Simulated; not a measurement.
# GaH₃+ (doublet): PBE, r2SCAN, PBE0, B3LYP, r2SCANh, wB97M-V, B2PLYP, RPA-PBE over vertical gaps between states and displaced geometries, cc-pVTZ, part 2 of 3

Gaussian basis; cc-pVTZ, all electrons in the functionals, frozen cores in the correlation of double hybrids and RPA. Earlier steps stand in the parts before.

### Step 15. B3LYP, charge 1, quartet

Contents of in.yaml:

```yaml
crystal:
  periodic: [false, false, false]
  atoms:
    - {symbol: Ga, position_ang: [0.000000, 0.025333, 0.000000]}
    - {symbol: H, position_ang: [0.000000, -2.047258, 0.000000]}
    - {symbol: H, position_ang: [0.000000, 0.147438, -1.527170]}
    - {symbol: H, position_ang: [0.000000, 0.147438, 1.527170]}
basis:
  gaussian: {orbitals: cc-pVTZ}
total_charge: 1
magnetization: {spin_polarized: true, initial_magnetization: 3}
hamiltonian: {xc: {name: B3LYP}}
```

Started as:

```console
$ dft run in.yaml --threads 1 --pin off --events-out ev --progress --plain --max-ram 2393MiB
```

What it wrote, shortened:

```text
Functional definition: B3LYP
  name "B3LYP"
  cite "Stephens, Devlin, Chabalowski & Frisch, J. Phys. Chem. 98, 11623 (1994) doi:10.1021/j100096a001"
  cite "Becke, Phys. Rev. A 38, 3098 (1988) doi:10.1103/PhysRevA.38.3098"
  cite "Lee, Yang & Parr, Phys. Rev. B 37, 785 (1988) doi:10.1103/PhysRevB.37.785"
  cite "Vosko, Wilk & Nusair, Can. J. Phys. 58, 1200 (1980) doi:10.1139/p80-159"
[...]
572 factors; their error is unknown
[...]
mean field -52412.24914726 eV, -1926.1146298633 hartree, gradient 3.2e-5 eV, S^2 3.762650; 1 other end points of the search recorded, 0 dependent functions left out
reference -52412.24936644 eV, -1926.1146379180 hartree; 18, 15 occupied and 67, 70 virtual orbitals, 572 factors
Total energy: -52412.24936644 eV, -1926.1146379180 hartree
```

It took 2.1 s on 1 thread of Arm Neoverse V2, shared host.

From the report: ⟨S²⟩ of the determinant 3.763 (pure quartet: 3.75).

From charge 1, doublet: +5.931 eV.

### Step 16. B3LYP, displaced geometry v1

Contents of in.yaml:

```yaml
crystal:
  periodic: [false, false, false]
  atoms:
    - {symbol: Ga, position_ang: [0.000130, 0.025231, 0.001232]}
    - {symbol: H, position_ang: [-0.000704, -2.063503, -0.009922]}
    - {symbol: H, position_ang: [0.047260, 0.190503, -1.579705]}
    - {symbol: H, position_ang: [-0.055517, 0.127689, 1.504438]}
basis:
  gaussian: {orbitals: cc-pVTZ}
total_charge: 1
magnetization: {spin_polarized: true, initial_magnetization: 1}
hamiltonian: {xc: {name: B3LYP}}
```

Same command.

What it wrote, shortened:

```text
Functional definition: B3LYP
  name "B3LYP"
  cite "Stephens, Devlin, Chabalowski & Frisch, J. Phys. Chem. 98, 11623 (1994) doi:10.1021/j100096a001"
  cite "Becke, Phys. Rev. A 38, 3098 (1988) doi:10.1103/PhysRevA.38.3098"
  cite "Lee, Yang & Parr, Phys. Rev. B 37, 785 (1988) doi:10.1103/PhysRevB.37.785"
  cite "Vosko, Wilk & Nusair, Can. J. Phys. 58, 1200 (1980) doi:10.1139/p80-159"
[...]
572 factors; their error is unknown
[...]
mean field -52418.14941511 eV, -1926.3314607077 hartree, gradient 9.5e-6 eV, S^2 0.752134; 0 other end points of the search recorded, 0 dependent functions left out
reference -52418.14963861 eV, -1926.3314689211 hartree; 17, 16 occupied and 68, 69 virtual orbitals, 572 factors
Total energy: -52418.14963861 eV, -1926.3314689211 hartree
```

It took 1.9 s on 1 thread of Arm Neoverse V2, shared host.

From the report: ⟨S²⟩ of the determinant 0.752 (pure doublet: 0.75).

From charge 1, doublet: +0.031 eV.

### Step 17. B3LYP, displaced geometry v2

Contents of in.yaml:

```yaml
crystal:
  periodic: [false, false, false]
  atoms:
    - {symbol: Ga, position_ang: [0.003578, 0.026649, -0.000508]}
    - {symbol: H, position_ang: [-0.161296, -2.037568, 0.011086]}
    - {symbol: H, position_ang: [-0.084675, 0.124704, -1.524264]}
    - {symbol: H, position_ang: [-0.001567, 0.069435, 1.548290]}
basis:
  gaussian: {orbitals: cc-pVTZ}
total_charge: 1
magnetization: {spin_polarized: true, initial_magnetization: 1}
hamiltonian: {xc: {name: B3LYP}}
```

Same command.

What it wrote, shortened:

```text
Functional definition: B3LYP
  name "B3LYP"
  cite "Stephens, Devlin, Chabalowski & Frisch, J. Phys. Chem. 98, 11623 (1994) doi:10.1021/j100096a001"
  cite "Becke, Phys. Rev. A 38, 3098 (1988) doi:10.1103/PhysRevA.38.3098"
  cite "Lee, Yang & Parr, Phys. Rev. B 37, 785 (1988) doi:10.1103/PhysRevB.37.785"
  cite "Vosko, Wilk & Nusair, Can. J. Phys. 58, 1200 (1980) doi:10.1139/p80-159"
[...]
572 factors; their error is unknown
[...]
mean field -52418.16776392 eV, -1926.3321350137 hartree, gradient 5.8e-5 eV, S^2 0.752162; 0 other end points of the search recorded, 0 dependent functions left out
reference -52418.16798666 eV, -1926.3321431995 hartree; 17, 16 occupied and 68, 69 virtual orbitals, 572 factors
Total energy: -52418.16798666 eV, -1926.3321431995 hartree
```

It took 1.6 s on 1 thread of Arm Neoverse V2, shared host.

From the report: ⟨S²⟩ of the determinant 0.752 (pure doublet: 0.75).

From charge 1, doublet: +0.013 eV.

### Step 18. r2SCANh, charge 1, doublet

Contents of in.yaml:

```yaml
crystal:
  periodic: [false, false, false]
  atoms:
    - {symbol: Ga, position_ang: [0.000000, 0.025333, 0.000000]}
    - {symbol: H, position_ang: [0.000000, -2.047258, 0.000000]}
    - {symbol: H, position_ang: [0.000000, 0.147438, -1.527170]}
    - {symbol: H, position_ang: [0.000000, 0.147438, 1.527170]}
basis:
  gaussian: {orbitals: cc-pVTZ}
total_charge: 1
magnetization: {spin_polarized: true, initial_magnetization: 1}
hamiltonian: {xc: {name: r2SCANh}}
```

Same command.

What it wrote, shortened:

```text
Functional definition: r2SCANh
  name "r2SCANh"
  cite "Bursch, Neugebauer, Ehlert & Grimme, J. Chem. Phys. 156, 134105 (2022) doi:10.1063/5.0086040"
  cite "Furness, Kaplan, Ning, Perdew & Sun, J. Phys. Chem. Lett. 11, 8208 (2020) doi:10.1021/acs.jpclett.0c02405"
  cite "Furness, Kaplan, Ning, Perdew & Sun, J. Phys. Chem. Lett. 11, 9248 (2020) doi:10.1021/acs.jpclett.0c03077"
  parent r2scan
[...]
551 factors; their error is unknown
[...]
mean field -52416.00115555 eV, -1926.2525136249 hartree, gradient 4.1e-5 eV, S^2 0.753364; 0 other end points of the search recorded, 0 dependent functions left out
reference -52416.00116970 eV, -1926.2525141448 hartree; 17, 16 occupied and 68, 69 virtual orbitals, 551 factors
Total energy: -52416.00116970 eV, -1926.2525141448 hartree
```

Run time: 3.5 s. Hardware: 1 thread of Arm Neoverse V2, shared host.

From the report: ⟨S²⟩ of the determinant 0.753 (pure doublet: 0.75).

### Step 19. r2SCANh, charge 1, quartet

Edit in.yaml of step 18 so:

```diff
@@ -10,3 +10,3 @@
 total_charge: 1
-magnetization: {spin_polarized: true, initial_magnetization: 1}
+magnetization: {spin_polarized: true, initial_magnetization: 3}
 hamiltonian: {xc: {name: r2SCANh}}
```

Launched as before.

What it wrote, shortened:

```text
Functional definition: r2SCANh
  name "r2SCANh"
  cite "Bursch, Neugebauer, Ehlert & Grimme, J. Chem. Phys. 156, 134105 (2022) doi:10.1063/5.0086040"
  cite "Furness, Kaplan, Ning, Perdew & Sun, J. Phys. Chem. Lett. 11, 8208 (2020) doi:10.1021/acs.jpclett.0c02405"
  cite "Furness, Kaplan, Ning, Perdew & Sun, J. Phys. Chem. Lett. 11, 9248 (2020) doi:10.1021/acs.jpclett.0c03077"
  parent r2scan
[...]
551 factors; their error is unknown
[...]
mean field -52410.25122697 eV, -1926.0412076469 hartree, gradient 3.5e-5 eV, S^2 3.764444; 4 other end points of the search recorded, 0 dependent functions left out
reference -52410.25124283 eV, -1926.0412082299 hartree; 18, 15 occupied and 67, 70 virtual orbitals, 551 factors
Total energy: -52410.25124283 eV, -1926.0412082299 hartree
```

It took 7.5 s on 1 thread of Arm Neoverse V2, shared host.

From the report: ⟨S²⟩ of the determinant 3.764 (pure quartet: 3.75).

From charge 1, doublet: +5.750 eV.

### Step 20. r2SCANh, displaced geometry v2

Contents of in.yaml:

```yaml
crystal:
  periodic: [false, false, false]
  atoms:
    - {symbol: Ga, position_ang: [0.003578, 0.026649, -0.000508]}
    - {symbol: H, position_ang: [-0.161296, -2.037568, 0.011086]}
    - {symbol: H, position_ang: [-0.084675, 0.124704, -1.524264]}
    - {symbol: H, position_ang: [-0.001567, 0.069435, 1.548290]}
basis:
  gaussian: {orbitals: cc-pVTZ}
total_charge: 1
magnetization: {spin_polarized: true, initial_magnetization: 1}
hamiltonian: {xc: {name: r2SCANh}}
```

The command is unchanged.

What it wrote, shortened:

```text
Functional definition: r2SCANh
  name "r2SCANh"
  cite "Bursch, Neugebauer, Ehlert & Grimme, J. Chem. Phys. 156, 134105 (2022) doi:10.1063/5.0086040"
  cite "Furness, Kaplan, Ning, Perdew & Sun, J. Phys. Chem. Lett. 11, 8208 (2020) doi:10.1021/acs.jpclett.0c02405"
  cite "Furness, Kaplan, Ning, Perdew & Sun, J. Phys. Chem. Lett. 11, 9248 (2020) doi:10.1021/acs.jpclett.0c03077"
  parent r2scan
[...]
551 factors; their error is unknown
[...]
mean field -52415.98804890 eV, -1926.2520319643 hartree, gradient 3.9e-5 eV, S^2 0.753477; 0 other end points of the search recorded, 0 dependent functions left out
reference -52415.98806317 eV, -1926.2520324888 hartree; 17, 16 occupied and 68, 69 virtual orbitals, 551 factors
Total energy: -52415.98806317 eV, -1926.2520324888 hartree
```

Wall time 3.7 s (1 thread of Arm Neoverse V2, shared host).

From the report: ⟨S²⟩ of the determinant 0.753 (pure doublet: 0.75).

From charge 1, doublet: +0.013 eV.

### Step 21. wB97M-V, charge 1, doublet

Contents of in.yaml:

```yaml
crystal:
  periodic: [false, false, false]
  atoms:
    - {symbol: Ga, position_ang: [0.000000, 0.025333, 0.000000]}
    - {symbol: H, position_ang: [0.000000, -2.047258, 0.000000]}
    - {symbol: H, position_ang: [0.000000, 0.147438, -1.527170]}
    - {symbol: H, position_ang: [0.000000, 0.147438, 1.527170]}
basis:
  gaussian: {orbitals: cc-pVTZ}
total_charge: 1
magnetization: {spin_polarized: true, initial_magnetization: 1}
hamiltonian: {xc: {name: wB97M-V}}
output: {orbitals: {seedname: orbitals}}
```

Launched as before.

What it wrote, shortened:

```text
Functional definition: wB97M-V
  name "wB97M-V"
  cite "Mardirossian & Head-Gordon, J. Chem. Phys. 144, 214110 (2016) doi:10.1063/1.4952647"
  cite "Becke, J. Chem. Phys. 107, 8554 (1997) doi:10.1063/1.475007"
  cite "Vydrov & Van Voorhis, J. Chem. Phys. 133, 244103 (2010) doi:10.1063/1.3521275"
  # Of w^i u^j: cxij and so on, Table III.
[...]
  gx(w, u) = 1 - cx + cx01*u + cx10*w
[...]
      + integral(e_c_pw_mod_opposite_spin*gos(b97_w_opposite, b97_u_opposite)) + vv10(b, c)
560 factors; their error is unknown
145 factors; integrals over basis functions are off by at most 1.3e-5 eV
[...]
mean field -52413.38216555 eV, -1926.1562675176 hartree, gradient 3.7e-5 eV, S^2 0.751758; 0 other end points of the search recorded, 0 dependent functions left out
reference -52413.38221143 eV, -1926.1562692036 hartree; 17, 16 occupied and 68, 69 virtual orbitals, 560 factors
Total energy: -52413.38221143 eV, -1926.1562692036 hartree
```

Run time: 6 s. Hardware: 1 thread of Arm Neoverse V2, shared host.

From the report: ⟨S²⟩ of the determinant 0.752 (pure doublet: 0.75).

### Step 22. wB97M-V, charge 1, quartet

Edit in.yaml of step 21 so:

```diff
@@ -10,4 +10,4 @@
 total_charge: 1
-magnetization: {spin_polarized: true, initial_magnetization: 1}
+magnetization: {spin_polarized: true, initial_magnetization: 3}
 hamiltonian: {xc: {name: wB97M-V}}
-output: {orbitals: {seedname: orbitals}}
+output: {forces: true, orbitals: {seedname: orbitals}}
```

The command is unchanged.

What it wrote:

```text
Functional definition: wB97M-V
  name "wB97M-V"
  cite "Mardirossian & Head-Gordon, J. Chem. Phys. 144, 214110 (2016) doi:10.1063/1.4952647"
  cite "Becke, J. Chem. Phys. 107, 8554 (1997) doi:10.1063/1.475007"
  cite "Vydrov & Van Voorhis, J. Chem. Phys. 133, 244103 (2010) doi:10.1063/1.3521275"
  # Of w^i u^j: cxij and so on, Table III.
  parameter omega = 0.3/bohr
  parameter cx = 0.15
  parameter cx01 = 1.007
  parameter cx10 = 0.259
  parameter css00 = 0.443
  parameter css04 = -1.437
  parameter css10 = -4.535
  parameter css20 = -3.390
  parameter css43 = 4.278
  parameter cos00 = 1.000
  parameter cos10 = 1.358
  parameter cos20 = 2.924
  parameter cos21 = -8.812
  parameter cos60 = -1.390
  parameter cos61 = 9.142
  parameter b = 6.0
  parameter c = 0.01
  gx(w, u) = 1 - cx + cx01*u + cx10*w
  gss(w, u) = css00 + css04*u^4 + css10*w + css20*w^2 + css43*w^4*u^3
  gos(w, u) = cos00 + cos10*w + (cos20 + cos21*u)*w^2 + (cos60 + cos61*u)*w^6
  exchange = spin_sum(e_x_unif_sr(omega)*gx(b97_w, b97_u_x)) + cx*exact_x_sr(omega) + exact_x_lr(omega)
  correlation = spin_sum(e_c_pw_mod_same_spin*gss(b97_w, b97_u_same))
      + integral(e_c_pw_mod_opposite_spin*gos(b97_w_opposite, b97_u_opposite)) + vv10(b, c)
560 factors; their error is unknown
145 factors; integrals over basis functions are off by at most 1.3e-5 eV
mean field evaluation 1: about -52406.7916 eV, gradient 6.5e0 eV
mean field evaluation 2: about -52407.1081 eV, gradient 3.1e0 eV
mean field evaluation 4: about -52407.1546 eV, gradient 2.4e-1 eV
mean field evaluation 8: about -52407.2734 eV, gradient 5.3e-3 eV
mean field evaluation 16: about -52407.2734 eV, gradient 1.3e-5 eV
mean field -52407.27337637 eV, -1925.9317736560 hartree, gradient 1.3e-5 eV, S^2 3.763182; 1 other end points of the search recorded, 0 dependent functions left out
the calculation of the forces begins
reference -52407.27341843 eV, -1925.9317752014 hartree; 18, 15 occupied and 67, 70 virtual orbitals, 560 factors
Total energy: -52407.27341843 eV, -1925.9317752014 hartree
Atom 0 at     0.000000     0.025333     0.000000 Å, force     0.000000    -1.057526    -0.000000 eV/Å
Atom 1 at     0.000000    -2.047258     0.000000 Å, force     0.000000     0.283047     0.000000 eV/Å
Atom 2 at     0.000000     0.147438    -1.527170 Å, force    -0.000000     0.387239    -1.582204 eV/Å
Atom 3 at     0.000000     0.147438     1.527170 Å, force    -0.000000     0.387239     1.582204 eV/Å
Dipole moment:    -0.000000    -0.156588     0.000000 e Å
```

It took 17 s on 1 thread of Arm Neoverse V2, shared host; peak memory 0.28 GiB.

From the report: ⟨S²⟩ of the determinant 3.763 (pure quartet: 3.75).

From charge 1, doublet: +6.109 eV.

### Step 23. wB97M-V, displaced geometry v1

Contents of in.yaml:

```yaml
crystal:
  periodic: [false, false, false]
  atoms:
    - {symbol: Ga, position_ang: [0.000130, 0.025231, 0.001232]}
    - {symbol: H, position_ang: [-0.000704, -2.063503, -0.009922]}
    - {symbol: H, position_ang: [0.047260, 0.190503, -1.579705]}
    - {symbol: H, position_ang: [-0.055517, 0.127689, 1.504438]}
basis:
  gaussian: {orbitals: cc-pVTZ}
total_charge: 1
magnetization: {spin_polarized: true, initial_magnetization: 1}
hamiltonian: {xc: {name: wB97M-V}}
output: {orbitals: {seedname: orbitals}}
```

Same command.

What it wrote, shortened:

```text
Functional definition: wB97M-V
  name "wB97M-V"
  cite "Mardirossian & Head-Gordon, J. Chem. Phys. 144, 214110 (2016) doi:10.1063/1.4952647"
  cite "Becke, J. Chem. Phys. 107, 8554 (1997) doi:10.1063/1.475007"
  cite "Vydrov & Van Voorhis, J. Chem. Phys. 133, 244103 (2010) doi:10.1063/1.3521275"
  # Of w^i u^j: cxij and so on, Table III.
[...]
  gx(w, u) = 1 - cx + cx01*u + cx10*w
[...]
      + integral(e_c_pw_mod_opposite_spin*gos(b97_w_opposite, b97_u_opposite)) + vv10(b, c)
560 factors; their error is unknown
145 factors; integrals over basis functions are off by at most 1.4e-5 eV
[...]
mean field -52413.34632481 eV, -1926.1549503945 hartree, gradient 8.9e-5 eV, S^2 0.751745; 0 other end points of the search recorded, 0 dependent functions left out
reference -52413.34637081 eV, -1926.1549520852 hartree; 17, 16 occupied and 68, 69 virtual orbitals, 560 factors
Total energy: -52413.34637081 eV, -1926.1549520852 hartree
```

Run time: 6.5 s. Hardware: 1 thread of Arm Neoverse V2, shared host.

From the report: ⟨S²⟩ of the determinant 0.752 (pure doublet: 0.75).

From charge 1, doublet: +0.036 eV.

### Step 24. wB97M-V, displaced geometry v2

Contents of in.yaml:

```yaml
crystal:
  periodic: [false, false, false]
  atoms:
    - {symbol: Ga, position_ang: [0.003578, 0.026649, -0.000508]}
    - {symbol: H, position_ang: [-0.161296, -2.037568, 0.011086]}
    - {symbol: H, position_ang: [-0.084675, 0.124704, -1.524264]}
    - {symbol: H, position_ang: [-0.001567, 0.069435, 1.548290]}
basis:
  gaussian: {orbitals: cc-pVTZ}
total_charge: 1
magnetization: {spin_polarized: true, initial_magnetization: 1}
hamiltonian: {xc: {name: wB97M-V}}
output: {forces: true, orbitals: {seedname: orbitals}}
```

The command is unchanged.

What it wrote:

```text
Functional definition: wB97M-V
  name "wB97M-V"
  cite "Mardirossian & Head-Gordon, J. Chem. Phys. 144, 214110 (2016) doi:10.1063/1.4952647"
  cite "Becke, J. Chem. Phys. 107, 8554 (1997) doi:10.1063/1.475007"
  cite "Vydrov & Van Voorhis, J. Chem. Phys. 133, 244103 (2010) doi:10.1063/1.3521275"
  # Of w^i u^j: cxij and so on, Table III.
  parameter omega = 0.3/bohr
  parameter cx = 0.15
  parameter cx01 = 1.007
  parameter cx10 = 0.259
  parameter css00 = 0.443
  parameter css04 = -1.437
  parameter css10 = -4.535
  parameter css20 = -3.390
  parameter css43 = 4.278
  parameter cos00 = 1.000
  parameter cos10 = 1.358
  parameter cos20 = 2.924
  parameter cos21 = -8.812
  parameter cos60 = -1.390
  parameter cos61 = 9.142
  parameter b = 6.0
  parameter c = 0.01
  gx(w, u) = 1 - cx + cx01*u + cx10*w
  gss(w, u) = css00 + css04*u^4 + css10*w + css20*w^2 + css43*w^4*u^3
  gos(w, u) = cos00 + cos10*w + (cos20 + cos21*u)*w^2 + (cos60 + cos61*u)*w^6
  exchange = spin_sum(e_x_unif_sr(omega)*gx(b97_w, b97_u_x)) + cx*exact_x_sr(omega) + exact_x_lr(omega)
  correlation = spin_sum(e_c_pw_mod_same_spin*gss(b97_w, b97_u_same))
      + integral(e_c_pw_mod_opposite_spin*gos(b97_w_opposite, b97_u_opposite)) + vv10(b, c)
560 factors; their error is unknown
145 factors; integrals over basis functions are off by at most 1.4e-5 eV
mean field evaluation 1: about -52412.7850 eV, gradient 8.1e0 eV
mean field evaluation 2: about -52413.1743 eV, gradient 4.3e0 eV
mean field evaluation 4: about -52413.2468 eV, gradient 3.1e-1 eV
mean field evaluation 8: about -52413.3671 eV, gradient 6.7e-3 eV
mean field evaluation 16: about -52413.3671 eV, gradient 5.3e-5 eV
mean field -52413.36711195 eV, -1926.1557143079 hartree, gradient 5.3e-5 eV, S^2 0.751746; 0 other end points of the search recorded, 0 dependent functions left out
the calculation of the forces begins
reference -52413.36715788 eV, -1926.1557159959 hartree; 17, 16 occupied and 68, 69 virtual orbitals, 560 factors
Total energy: -52413.36715788 eV, -1926.1557159959 hartree
Atom 0 at     0.003578     0.026649    -0.000508 Å, force    -0.184962    -0.026317     0.313472 eV/Å
Atom 1 at    -0.161296    -2.037568     0.011086 Å, force    -0.000392    -0.130195    -0.001538 eV/Å
Atom 2 at    -0.084675     0.124704    -1.524264 Å, force     0.096310     0.079397     0.128809 eV/Å
Atom 3 at    -0.001567     0.069435     1.548290 Å, force     0.089044     0.077114    -0.440743 eV/Å
Dipole moment:     0.001218    -0.193993     0.001919 e Å
```

Run time: 8 s. Hardware: 1 thread of Arm Neoverse V2, shared host.

From the report: ⟨S²⟩ of the determinant 0.752 (pure doublet: 0.75).

From charge 1, doublet: +0.015 eV.

### Step 25. B2PLYP, charge 1, doublet

Contents of in.yaml:

```yaml
crystal:
  periodic: [false, false, false]
  atoms:
    - {symbol: Ga, position_ang: [0.000000, 0.025333, 0.000000]}
    - {symbol: H, position_ang: [0.000000, -2.047258, 0.000000]}
    - {symbol: H, position_ang: [0.000000, 0.147438, -1.527170]}
    - {symbol: H, position_ang: [0.000000, 0.147438, 1.527170]}
basis:
  gaussian: {orbitals: cc-pVTZ}
total_charge: 1
magnetization: {spin_polarized: true, initial_magnetization: 1}
hamiltonian: {xc: {name: B2PLYP}}
correlation: {electrons: outside_noble_gas}
```

Same command.

What it wrote, shortened:

```text
Functional definition: B2PLYP
  name "B2PLYP"
  cite "Grimme, J. Chem. Phys. 124, 034108 (2006) doi:10.1063/1.2148954"
  cite "Becke, Phys. Rev. A 38, 3098 (1988) doi:10.1103/PhysRevA.38.3098"
  cite "Lee, Yang & Parr, Phys. Rev. B 37, 785 (1988) doi:10.1103/PhysRevB.37.785"
[...]
505 factors; integrals over basis functions are off by at most 1.7e-3 eV
[...]
mean field -52404.71658860 eV, -1925.8378134385 hartree, gradient 2.0e-6 eV, S^2 0.752952; 0 other end points of the search recorded, 0 dependent functions left out
14 core orbitals not correlated: weight in the atoms' cores, before any rotation towards them, 0.995 or more for the frozen orbitals, at most 0.002 for the correlated occupied ones
reference -52404.71672722 eV, -1925.8378185324 hartree; 3, 2 occupied and 68, 69 virtual orbitals, 505 factors
second order -2.11283045 eV of doubles, -0.00000000 eV of singles
Total energy: -52405.28719144 eV, -1925.8587827058 hartree
```

Wall time 2.1 s (1 thread of Arm Neoverse V2, shared host).

From the report: ⟨S²⟩ of the determinant 0.753 (pure doublet: 0.75).

### Step 26. B2PLYP, charge 1, quartet

Edit in.yaml of step 25 so:

```diff
@@ -10,3 +10,3 @@
 total_charge: 1
-magnetization: {spin_polarized: true, initial_magnetization: 1}
+magnetization: {spin_polarized: true, initial_magnetization: 3}
 hamiltonian: {xc: {name: B2PLYP}}
```

Same command.

What it wrote, shortened:

```text
Functional definition: B2PLYP
  name "B2PLYP"
  cite "Grimme, J. Chem. Phys. 124, 034108 (2006) doi:10.1063/1.2148954"
  cite "Becke, Phys. Rev. A 38, 3098 (1988) doi:10.1103/PhysRevA.38.3098"
  cite "Lee, Yang & Parr, Phys. Rev. B 37, 785 (1988) doi:10.1103/PhysRevB.37.785"
[...]
505 factors; integrals over basis functions are off by at most 1.7e-3 eV
[...]
mean field -52398.74481383 eV, -1925.6183547634 hartree, gradient 2.9e-6 eV, S^2 3.775184; 2 other end points of the search recorded, 0 dependent functions left out
14 core orbitals not correlated: weight in the atoms' cores, before any rotation towards them, 0.989 or more for the frozen orbitals, at most 0.008 for the correlated occupied ones
reference -52398.74495121 eV, -1925.6183598119 hartree; 4, 1 occupied and 67, 70 virtual orbitals, 505 factors
second order -1.89465502 eV of doubles, -0.00000000 eV of singles
Total energy: -52399.25650806 eV, -1925.6371591796 hartree
```

It took 3.7 s on 1 thread of Arm Neoverse V2, shared host.

From the report: ⟨S²⟩ of the determinant 3.775 (pure quartet: 3.75).

From charge 1, doublet: +6.031 eV.

[end of part 2 of 3]
